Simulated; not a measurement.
Geometry optimisation, DFT PBE-D3(BJ), scalar-relativistic, plane waves, PAW.

Input:

```yaml
crystal:
  lattice:
    - [9.380792, 0.0, 0.0]
    - [4.690396, 8.124004, 0.0]
    - [0.0, 0.0, 16.787115]
  atoms:
    - { symbol: In, position: [0.0, 0.0, 0.0595695] }
    - { symbol: Sb, position: [0.16666666, 0.16666666, 0.11660271] }
    - { symbol: In, position: [-1.0e-08, 0.49999999, 0.0595695] }
    - { symbol: Sb, position: [0.16666665, 0.66666666, 0.11660271] }
    - { symbol: In, position: [0.49999998, 0.0, 0.0595695] }
    - { symbol: Sb, position: [0.66666664, 0.16666666, 0.11660271] }
    - { symbol: In, position: [0.49999998, 0.49999999, 0.0595695] }
    - { symbol: Sb, position: [0.66666664, 0.66666666, 0.11660271] }
    - { symbol: In, position: [0.66666664, 0.66666666, 0.28770233] }
    - { symbol: Sb, position: [0.8333333, 0.83333332, 0.34473554] }
    - { symbol: In, position: [0.66666664, 0.16666666, 0.28770233] }
    - { symbol: Sb, position: [0.8333333, 0.33333333, 0.34473554] }
    - { symbol: In, position: [0.16666665, 0.66666666, 0.28770233] }
    - { symbol: Sb, position: [0.33333331, 0.83333332, 0.34473554] }
    - { symbol: In, position: [0.16666666, 0.16666666, 0.28770233] }
    - { symbol: Sb, position: [0.33333332, 0.33333333, 0.34473554] }
    - { symbol: "N", position: [0.16666665, 0.91666666, 0.4442166] }
    - { symbol: H, position: [0.44444442, 0.94444443, 0.326269] }
    - { symbol: H, position: [0.08964091, 0.90204701, 0.4918722] }
basis:
  ecutwfc: 420.0
kpoints:
  mp_grid: { grid: [2, 2, 1] }
hamiltonian:
  xc: pbe
  dispersion: d3bj
  pseudopotentials: { kind: paw, paw: { folder: soft_1 } }
scf:
  occupations: { method: gaussian, width: 0.15 }
  lower_state_search: "off"
relax:
  f_tol: 0.03
  max_steps: 60
  adjacent_minimum: "off"
  constraints: [{ sites: [0, 2, 4, 6] }]
```

Launched with:

```bash
$ dft run input.yaml --threads 4 --pin off --max-ram 10240MiB --backend cpu --events-out ev --progress --plain --runs-dir out
```

Question: Where does it end, and by what steps?

Answer: It converged. Limits of this set-up: coarse k mesh, thin slab, slab without dipole correction, odd electron count without spin, a typed lattice constant that wasn't relaxed here. After 31 steps the energy has fallen by 3.919 eV; H18 moved furthest, 3.01 Å. Joined: In15–N17 (3.52 → 2.13 Å).

| step | energy less start (eV) | largest force component (eV/Å) | accepted |
| --- | --- | --- | --- |
| 0 | 0.0000 | 2.404 | yes |
| 2 | -1.4436 | 2.074 | yes |
| 4 | -1.9020 | 1.838 | yes |
| 6 | -2.2697 | 0.927 | yes |
| 8 | -2.4800 | 0.282 | yes |
| 10 | -2.6105 | 0.171 | yes |
| 12 | -2.7112 | 0.264 | yes |
| 14 | -2.8797 | 0.401 | yes |
| 16 | -3.2901 | 0.590 | yes |
| 18 | -3.5991 | 0.497 | yes |
| 20 | -3.7793 | 0.599 | yes |
| 22 | -3.8527 | 0.223 | yes |
| 24 | -3.8953 | 0.129 | yes |
| 26 | -3.9159 | 0.175 | yes |
| 28 | -3.9172 | 0.084 | no |
| 30 | -3.9191 | 0.044 | no |
| 31 | -3.9194 | 0.005 | yes |

```xyz
19
Lattice="9.3808 0.0000 0.0000 4.6904 8.1240 0.0000 0.0000 0.0000 16.7871" Properties=species:S:1:pos:R:3
In 0.000 0.000 1.000
Sb 2.341 1.375 1.842
In 2.345 4.062 1.000
Sb 4.664 5.404 1.515
In 4.690 0.000 1.000
Sb 7.042 1.358 1.566
In 7.036 4.062 1.000
Sb 9.407 5.407 1.640
In 9.848 5.479 4.619
Sb 12.027 6.932 5.637
In 7.195 1.475 4.539
Sb 9.274 3.010 5.813
In 4.494 5.112 4.466
Sb 7.100 6.383 4.530
In 2.270 1.782 4.988
Sb 4.832 2.640 5.695
N 6.618 7.941 5.725
H 7.067 7.161 2.939
H 5.612 7.852 5.929
```

Whether the end is a true minimum wasn't checked by a vibrational analysis.

Time of the run: 85 s on 4 threads of AMD EPYC 9R45 96-Core Processor (Zen 5), on a shared host, peak memory 3.2 GiB.
